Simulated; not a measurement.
# GaAs+ (doublet): trial inputs and their diagnosis at distance Ga1–As2 = 2.333 Å

3 inputs are run for GaAs+ (doublet) as typed; the log has to tell whether the result can be used and what must change.

The runs use an electronic-structure code, Gaussian basis; the settings change from run to run.

25 further runs of the same task are left out: 2 for a known fault of the program, 20 that didn't finish, 3 set aside as unsound or not needed. Runs told in other sessions of the task aren't counted.

### 1 What is computed

The geometry derives from a PBE0/def2-TZVP stationary point (not a proven minimum). One bond is set to the value named and the two fragments are kept rigid. No spin-orbit coupling is included. The filled d shell of Ga, As may be among the frozen orbitals whatever the setting's name suggests.

2 atoms, charge 1, spin multiplicity 2.

Atoms are counted from 1 here; the program's logs count them from 0.

Bond lengths: Ga1–As2 2.333 Å.

### 2 Try 1

The input, in.yaml:

```yaml
crystal:
  periodic: [false, false, false]
  atoms:
    - {symbol: Ga, position_ang: [0.000000, 0.000000, 0.000000]}
    - {symbol: As, position_ang: [0.000000, 0.000000, 2.333000]}
basis:
  gaussian: {orbitals: cc-pVDZ}
total_charge: 1
magnetization: {spin_polarized: false, initial_magnetization: 1}
correlation: {method: fic_mrcisd_q_relaxed, electrons: outside_noble_gas, active_space: {window: {electrons: 3, orbitals: 2}, states: [{multiplicity: 2, weights: [1, 1, 1, 1]}], root: 2}}
```

Started as:

```bash
$ dft run in.yaml --threads 1 --pin off --events-out ev --progress --plain --max-ram 2393MiB
```

Log:

```text
Functional definition: HF
  name "HF"
  cite "Fock, Z. Phys. 61, 126 (1930) doi:10.1007/BF01340294"
  parent pbe
  exchange = exact_x
  correlation = 0
1050 factors; integrals over basis functions are off by at most 1.6e-7 eV
mean field evaluation 1: about -113117.7030 eV, gradient 1.6e1 eV
mean field evaluation 2: about -113117.7451 eV, gradient 1.6e1 eV
mean field evaluation 4: about -113119.2807 eV, gradient 1.5e0 eV
mean field evaluation 8: about -113119.3340 eV, gradient 2.5e-1 eV
mean field evaluation 16: about -113119.3351 eV, gradient 2.5e-3 eV
mean field evaluation 32: about -113119.3351 eV, gradient 1.1e-5 eV
mean field evaluation 64: about -113116.8970 eV, gradient 1.7e1 eV
mean field evaluation 96: about -113119.3970 eV, gradient 2.0e-6 eV
mean field evaluation 128: about -113118.9413 eV, gradient 1.1e0 eV
mean field evaluation 160: about -113119.3424 eV, gradient 9.4e-1 eV
mean field evaluation 192: about -113119.3949 eV, gradient 5.0e-1 eV
mean field evaluation 224: about -113119.3349 eV, gradient 1.3e-1 eV
mean field evaluation 256: about -113119.3351 eV, gradient 2.3e-4 eV
mean field -113119.39839553 eV, -4157.0612159538 hartree, gradient 6.3e-6 eV, S^2 0.750000; 17 other end points of the search recorded, 0 dependent functions left out
reference -113119.39696155 eV, -4157.0611632560 hartree; 32, 31 occupied and 22, 23 virtual orbitals, 1050 factors
Error: 4 states are sought, and the space of determinants holds 2 states of this symmetry and spin
```

Wall time 11 s (1 thread of Arm Neoverse V2, shared host).

Diagnosis: The run stopped with an error. It says: «4 states are sought, and the space of determinants holds 2 states of this symmetry and spin». Cure: ask for fewer states or enlarge the space.

### 3 Try 2

The input, in.yaml:

```yaml
crystal:
  periodic: [false, false, false]
  atoms:
    - {symbol: Ga, position_ang: [0.000000, 0.000000, 0.000000]}
    - {symbol: As, position_ang: [0.000000, 0.000000, 2.333000]}
basis:
  gaussian: {orbitals: STO-3G, fitting: {mean_field: def2-universal-jkfit}}
total_charge: 1
magnetization: {spin_polarized: false, initial_magnetization: 1}
correlation: {active_space: {window: {electrons: 3, orbitals: 3}, states: [{multiplicity: 2, weights: []}]}}
accuracy: high
scf: {lower_state_search: full}
```

The command is unchanged.

Log:

```text
Error: set 0 has no weights, but each of its states needs one positive weight
```

Wall time 0.03 s (1 thread of Arm Neoverse V2, shared host).

**Diagnosis.** The run was refused. The list of states asked for (weights, spin or count) can't be met. Cure: mend what the message names.

### 4 Try 3

The input, in.yaml:

```yaml
crystal:
  periodic: [false, false, false]
  atoms:
    - {symbol: Ga, position_ang: [0.000000, 0.000000, 0.000000]}
    - {symbol: As, position_ang: [0.000000, 0.000000, 2.333000]}
basis:
  gaussian: {orbitals: def2-SVP}
total_charge: 1
magnetization: {spin_polarized: false, initial_magnetization: 1}
correlation: {active_space: {window: {electrons: 3, orbitals: 3}, states: [{multiplicity: 2, irrep: T2g, weights: [1]}]}}
```

Launched as before.

Log:

```text
Functional definition: HF
  name "HF"
  cite "Fock, Z. Phys. 61, 126 (1930) doi:10.1007/BF01340294"
  parent pbe
  exchange = exact_x
  correlation = 0
966 factors; integrals over basis functions are off by at most 2.0e-7 eV
mean field evaluation 1: about -113104.9245 eV, gradient 1.8e1 eV
mean field evaluation 2: about -113104.9742 eV, gradient 1.8e1 eV
mean field evaluation 4: about -113106.5556 eV, gradient 1.7e0 eV
mean field evaluation 8: about -113106.6107 eV, gradient 4.7e-1 eV
mean field evaluation 16: about -113106.6144 eV, gradient 2.6e-6 eV
mean field evaluation 32: about -113104.9245 eV, gradient 1.8e1 eV
mean field evaluation 64: about -113106.2446 eV, gradient 3.2e-6 eV
mean field evaluation 96: about -113106.5689 eV, gradient 2.2e0 eV
mean field evaluation 128: about -113106.2557 eV, gradient 4.5e-1 eV
mean field evaluation 160: about -113106.6945 eV, gradient 1.6e-1 eV
mean field evaluation 192: about -113106.2446 eV, gradient 2.9e-2 eV
mean field evaluation 224: about -113106.2446 eV, gradient 2.3e-3 eV
mean field evaluation 256: about -113106.6951 eV, gradient 4.4e-6 eV
mean field -113106.69510287 eV, -4156.5943785588 hartree, gradient 4.4e-6 eV, S^2 0.750000; 17 other end points of the search recorded, 0 dependent functions left out
reference -113106.69510287 eV, -4156.5943785588 hartree; 32, 31 occupied and 32, 33 virtual orbitals, 966 factors
Error: the irrep T2g is not accepted for these orbitals, which take A1, B1, B2, A2, or 1 to 4
```

Run time: 10 s. Hardware: 1 thread of Arm Neoverse V2, shared host.

Diagnosis: The run stopped with an error. The symmetry label isn't among those of the (sub)group in which the program labels its orbitals. To mend it, name an irrep that the log lists.

### 5 How the runs ended

| try | level | ended | cause | time |
| --- | --- | --- | --- | --- |
| 1 | MRCISD+Q(relaxed)(3,2)/cc-pVDZ | stopped by an error | 4 states are sought, and the space of determinants holds 2 states of this symmetry and spin | 11 s |
| 2 | CASSCF(3,3)/STO-3G | refused | the list of states asked for (weights, spin or count) can't be met | 0.03 s |
| 3 | CASSCF(3,3)/def2-SVP | stopped by an error | the symmetry label isn't among those of the (sub)group in which the program labels its orbitals | 10 s |

2 stopped by an error, 1 refused.
